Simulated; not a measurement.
# NaDyO2 (R-3m): reference runs, part 2 of 2

### Step 3. Single point, PBE, collinear spin, ferromagnetic start (atoms moved at random, drawn with an rms of 0.05 Å)

Input file input.yaml:

```yaml
crystal:
  lattice:
    - [1.6984727255, 0.9806136853, 5.4748288127]
    - [-1.6984727255, 0.9806136853, 5.4748288127]
    - [0.0, -1.9612273705, 5.4748288127]
  atoms:
    - { symbol: Dy, position: [0.481542, 0.522871, 0.497053], spin: 5.0 }
    - { symbol: Na, position: [-0.007804, -0.019129, 0.0245] }
    - { symbol: O, position: [0.784403, 0.758205, 0.751238] }
    - { symbol: O, position: [0.241578, 0.234559, 0.255091] }
hamiltonian:
  xc: pbe
  pseudopotentials: { kind: paw }
magnetization:
  spin_polarized: true
kpoints:
  mp_grid: { grid: [9, 9, 9] }
scf:
  occupations: { method: fermi_dirac, width: 0.05 }
output:
  forces: true
  stress: true
  eigenvalues: true
  write_density: true
  write_potential: true
  elf: true
  volumetric_format: npy
```

Potentials or basis: built-in PAW.

Run with:

```
dft run input.yaml --threads 2 --pin off --max-ram 5120MiB --backend cpu --events-out ev --progress --plain --runs-dir out
```

Log:

```text
Warning: where this run starts from atoms, the 4f shell of Dy (site 0, from 0) starts with a moment of 4.54 μB, by Hund's first rule and in the place of the 5.00 μB that the deck gives it, the electrons of either spin spread evenly over its orbitals. The first iterations hold it so, then one of them chooses the order of the orbitals in the run's own bands; that SCF has its whole band count from the start. To start from spheres of the given moment, with no order chosen, type scf.initial_density.shell_occupations: []
Warning: RAYON_NUM_THREADS=2 ignored (pool sized by the plan → 2); use --threads N
basis.fft_grid_basis auto: the FFT boxes are laid along the combinations [[1, -1, 0], [0, 1, 0], [0, -1, 1]] of the cell's own vectors, 3.397, 5.816 and 3.397 Å long. The dense box has 24×40×24 points. Along the cell's own vectors, as sized, it would have 40×40×40, 2.78 times as many. basis.fft_grid_basis: typed keeps the cell's own vectors: state it where this run's energies or levels are differenced outside the engine with another run's, or held beside a run that keeps those vectors. Those combinations have planes normal to reciprocal vector 3, as the cell's own vectors have. Each planar average written beside output.write_density, output.write_potential has a row for each plane of the box: 24. The volumetric files lie along those combinations, not along the cell's own vectors: a cube or XSF file states them, and fields.json those of NumPy files.
Engine: dft, aarch64-unknown-linux-gnu
Pseudopotentials: kind: paw
Pseudopotential: Dy, paw, valence charge 20, recommended cutoff 420 eV (normal), Dy.paw
Pseudopotential: Na, paw, valence charge 9, recommended cutoff 420 eV (normal), Na.paw
Pseudopotential: O, paw, valence charge 6, recommended cutoff 420 eV (normal), O.paw
Functional definition: PBE
  parameter kappa = 0.804
  parameter beta = 0.06672455060314922
  exchange = pbe_x(kappa = kappa, mu = beta*pi^2/3)
  correlation = pbe_c(beta = beta)
Crystal: 4 atoms, lattice volume = 54.711 Å³
Basis set: ecut = 420 eV, 1075 PW (Γ), FFT grids on a1−a2, a2, −a2+a3, exchange–correlation on 48×80×48 points (8 copies of the dense FFT grid, shifted against one another)
Bands: 28, of which v1, the nominal top of the filled ones, is band 21 counted from 1 (20 counted from 0)
Symmetry: 1 space group operations
Space group: P1 (ITA 1), of the structure as read, at distance tolerance 3.8e-5 Å
Magnetic group: BNS 1.1 (UNI 1), of the structure as read, at distance tolerance 3.8e-5 Å
k-points: 365 of 729 (time reversal used)
Non-local potential: Dy, projectors of the file, l = 0: 3, l = 1: 2, l = 2: 2, l = 3: 3
Non-local potential: Na, projectors of the file, l = 0: 3, l = 1: 2, l = 2: 1
Non-local potential: O, projectors of the file, l = 0: 2, l = 1: 2, l = 2: 1
PAW form: soft (Blöchl's): semilocal exchange-correlation on the pseudo side does not see the compensation charge
PAW one-centre angular grid: Dy, 590 points (default); XC on 64 Gauss nodes
PAW one-centre angular grid: Na, 110 points (default); XC on 64 Gauss nodes
PAW one-centre angular grid: O, 110 points (default); XC on 64 Gauss nodes
Initial density: superposition of atomic densities (chi_scale 0.1, normalization cell, long waves kept (reshape's long-wave potential 0.01 eV rms))
Initial wavefunctions: pseudopotential atomic-orbital guess
[... 32 lines left out ...]
SCF iter  23: F=—  HF=-13232.252865 eV  |F-HF|=—  |Δ(HF+E_count)|=   6.71e-7  Δρ=2.17e-5 (↑6.50e-6 ↓2.17e-5)  dr2=2.69e-7  dr2_m=5.19e-8  M=5.000 μB ∫|m|=5.012 μB  β_m=0.94  ethr=7.28e-10  ⟨swp⟩=2.0  Hψ=35065  notcnv=0  defer=705
SCF iter  24: F=—  HF=-13232.252865 eV  |F-HF|=—  |Δ(HF+E_count)|=   7.46e-7  Δρ=1.89e-5 (↑7.36e-6 ↓1.89e-5)  dr2=1.33e-7  dr2_m=3.81e-8  M=5.000 μB ∫|m|=5.012 μB  β_m=0.97  ethr=6.57e-10  ⟨swp⟩=2.0  Hψ=35065  notcnv=0  defer=705
SCF iter  25: F=—  HF=-13232.252867 eV  |F-HF|=—  |Δ(HF+E_count)|=   1.52e-6  Δρ=1.57e-5 (↑6.78e-6 ↓1.57e-5)  dr2=6.59e-8  dr2_m=2.63e-8  M=5.000 μB ∫|m|=5.012 μB  β_m=0.30  ethr=3.24e-10  ⟨swp⟩=2.0  Hψ=35042  notcnv=0  defer=705
SCF iter  26: F=—  HF=-13232.252868 eV  |F-HF|=—  |Δ(HF+E_count)|=   8.30e-7  Δρ=1.35e-5 (↑1.40e-6 ↓1.35e-5)  dr2=1.78e-8  dr2_m=2.23e-8  M=5.000 μB ∫|m|=5.012 μB  β_m=0.43  ethr=1.61e-10  ⟨swp⟩=2.0  Hψ=34858  notcnv=0  defer=705
SCF iter  27: F=—  HF=-13232.252869 eV  |F-HF|=—  |Δ(HF+E_count)|=   1.31e-6  Δρ=1.17e-5 (↑1.77e-6 ↓1.17e-5)  dr2=2.53e-8  dr2_m=1.61e-8  M=5.000 μB ∫|m|=5.012 μB  β_m=0.27  ethr=4.35e-11  ⟨swp⟩=2.9  Hψ=42323  notcnv=0  defer=705
SCF iter  28: F=—  HF=-13232.252871 eV  |F-HF|=—  |Δ(HF+E_count)|=   1.61e-6  Δρ=1.03e-5 (↑1.97e-6 ↓1.03e-5)  dr2=2.73e-8  dr2_m=1.18e-8  M=5.000 μB ∫|m|=5.012 μB  β_m=0.30  ethr=4.35e-11  ⟨swp⟩=3.0  Hψ=47447  notcnv=0  defer=705
SCF iter  29: F=—  HF=-13232.252874 eV  |F-HF|=—  |Δ(HF+E_count)|=   3.23e-6  Δρ=9.22e-6 (↑2.22e-6 ↓9.22e-6)  dr2=2.24e-8  dr2_m=9.17e-9  M=5.000 μB ∫|m|=5.012 μB  β_m=1.00  ethr=4.35e-11  ⟨swp⟩=3.1  Hψ=49582  notcnv=0  defer=705
SCF iter  30: F=—  HF=-13232.252876 eV  |F-HF|=—  |Δ(HF+E_count)|=   2.19e-6  Δρ=6.43e-6 (↑1.60e-6 ↓6.43e-6)  dr2=1.34e-8  dr2_m=5.38e-9  M=5.000 μB ∫|m|=5.012 μB  β_m=1.00  ethr=4.35e-11  ⟨swp⟩=3.2  Hψ=49700  notcnv=0  defer=705
SCF iter  31: F=—  HF=-13232.252877 eV  |F-HF|=—  |Δ(HF+E_count)|=   5.84e-7  Δρ=4.21e-6 (↑1.23e-6 ↓4.21e-6)  dr2=1.35e-8  dr2_m=1.79e-9  M=5.000 μB ∫|m|=5.012 μB  β_m=1.00  ethr=3.26e-11  ⟨swp⟩=3.0  Hψ=42086  notcnv=0  defer=705
SCF iter  32: F=-13232.252877 eV  HF=-13232.252877 eV  |F-HF|=1.56e-8  |Δ(HF+E_count)|=   3.37e-7  Δρ=4.13e-6 (↑7.06e-7 ↓4.13e-6)  dr2=4.50e-9  dr2_m=1.93e-9  M=5.000 μB ∫|m|=5.012 μB  ethr=3.26e-11  ⟨swp⟩=12.4  Hψ=152245  notcnv=0
SCF 1 converged in 32 iterations: F = -13232.252877 eV  dr2 = 4.50e-9
SCF converged after 32 iterations
Magnetization: 5.0000 μB (23.0000 up, 18.0000 down)
Absolute magnetization: 5.0104 μB (∫|ρ↑−ρ↓|, with the PAW one-centre terms)
Spin contamination: 0.0084 ħ² per cell (⟨S²⟩ above its minimum at these occupations)
Per-site moments (μB) at R_I (Å): [(4.797492421260226, 0.8948025759929736), (0.0006698081105148876, 0.999321763956345), (0.04347416310900474, 0.8948025759929736), (0.04955891677809579, 0.9290990586456188)]
Free energy (F): -13232.252877 eV
Harris-Foulkes:  -13232.252877 eV  (|F-HF|=1.56e-8)
Internal energy: -13232.213620 eV  (E = F + TS)
E sigma→0 (E₀):  -13232.233249 eV
Entropy (-TS):   -0.039257 eV (-9.814 meV/atom)
Fermi energy:    10.718095 eV
--- Per-component energies (eV) ---
  E_band       = -164.532248
  E_kinetic    = 849.986981
  E_local      = -5206.844717  (includes V_loc(G=0)·N_el)
  E_nonlocal   = 966.851333
  E_hartree    = 2055.854344
  E_xc         = -376.775931
  E_vxc        = -458.043663  (∫ρ·V_xc dr)
  E_paw        = -7477.914559  (= ΣΔE_a)
  E_vpaw       = -428.192750  (= ΣTr[D̂ρ^β])
  E_aug_tail   = 0.004784  (compensation charges beyond the density's cutoff)
  E_ewald      = -4043.375855
  E_smearing   = -0.039257  (= −TS)
  E_closure    = -0.000000  (closes the sum)
  Σ components = -13232.252877   (vs F -13232.252877, Δ=0.00e0)
--- Forces (eV/Å), atoms counted from 1 ---
  atom   1  Dy     0.66002239     0.03477353     0.64008038
  atom   2  Na    -0.04150894     0.11975262     0.07035333
  atom   3  O     -0.49841672    -0.34180578    -0.26366000
  atom   4  O     -0.12009617     0.18727680    -0.44677190
  max |Σ_I F_I| component: 2.83e-6 eV/Å
--- Stress (GPa, compression-positive) ---
        4.203532       0.715040       1.095043
        0.713936       2.928914       1.580746
        1.096307       1.581959       3.204292
  P = ⅓ Tr σ = 3.4456 GPa (34.456 kbar)
--- Band table (eV; the first three rows and the last of 730) ---
  k-point 0 ↑: bands = ["-40.7648", "-36.0800", "-12.8691", "-12.6543", "-12.6478", "-12.2401", "-11.5217", "-11.4623", "-7.4134", "-6.0399", "5.4199", "6.3913", "6.4663", "6.4716", "6.7663", "6.8002", "6.9911", "7.0490", "7.1823", "7.7803", "8.7634", "8.9373", "8.9517", "12.7538", "14.8886", "15.1257", "15.5467", "17.2541"]
  k-point 1 ↑: bands = ["-40.7642", "-36.0713", "-12.8440", "-12.6603", "-12.6550", "-12.2198", "-11.6663", "-11.5336", "-7.2291", "-6.1321", "5.5816", "6.3782", "6.4251", "6.5043", "6.7695", "6.7950", "7.0110", "7.0698", "7.1745", "7.8058", "8.5625", "8.7667", "8.8755", "13.2647", "14.6987", "15.2530", "15.5842", "17.1901"]
  k-point 2 ↑: bands = ["-40.7627", "-36.0491", "-12.7904", "-12.6883", "-12.6610", "-12.2334", "-11.9953", "-11.6024", "-6.9070", "-6.2876", "5.8582", "6.3385", "6.4607", "6.5262", "6.7741", "6.8047", "7.0086", "7.1368", "7.2098", "7.8445", "7.9995", "8.6510", "8.7087", "14.0002", "14.5222", "15.7054", "15.8916", "17.4188"]
  k-point 364 ↓: bands = ["-40.7594", "-33.8793", "-12.7473", "-12.7091", "-12.6652", "-11.7115", "-10.4521", "-10.1823", "-6.9634", "-5.5393", "5.8451", "6.7994", "7.0082", "7.5539", "7.9296", "7.9957", "10.3892", "10.6136", "10.6984", "11.1840", "11.5602", "11.5793", "11.7030", "13.5934", "15.8572", "17.1152", "18.0992", "18.6936"]
```

It took 3.9 min on 2 threads of Arm Neoverse V2, shared host; peak memory 1.4 GiB.

What came out:

- Free energy: -13232.2529 eV
- Pressure: 3.4 GPa
- Band gap on the k mesh: none (metal or under the smearing width)
- Net moment: 5.00 μB per cell
- Absolute moment: 5.01 μB per cell
- Site moments: Dy +4.80; Na +0.00; O +0.04, +0.05 μB

Levels at points of the mesh, in eV from the Fermi level:
Spin up:
```csv
k point,band 21,band 22,band 23,band 24,band 25,band 26
"(0.00, 0.00, 0.00)",-1.95,-1.78,-1.77,2.04,4.17,4.41
```
Spin down:
| k point | band 14 | band 15 | band 16 | band 17 | band 18 | band 19 | band 20 | band 21 | band 22 | band 23 |
| --- | --- | --- | --- | --- | --- | --- | --- | --- | --- | --- |
| (0.00, 0.00, 0.00) | -2.82 | -2.71 | -2.66 | -0.45 | 0.26 | 0.37 | 0.81 | 0.86 | 0.92 | 0.98 |

Caveat: the magnetic or orbital state may not be the lowest; the pressure holds a Pulay correction of +0.4 GPa for the finite cutoff; spin-orbit coupling is left out, which moves the levels of the heavy elements; without U or exact exchange the f levels are misplaced, which can shift volumes. The state reached can hang on the start; a lower one may exist.
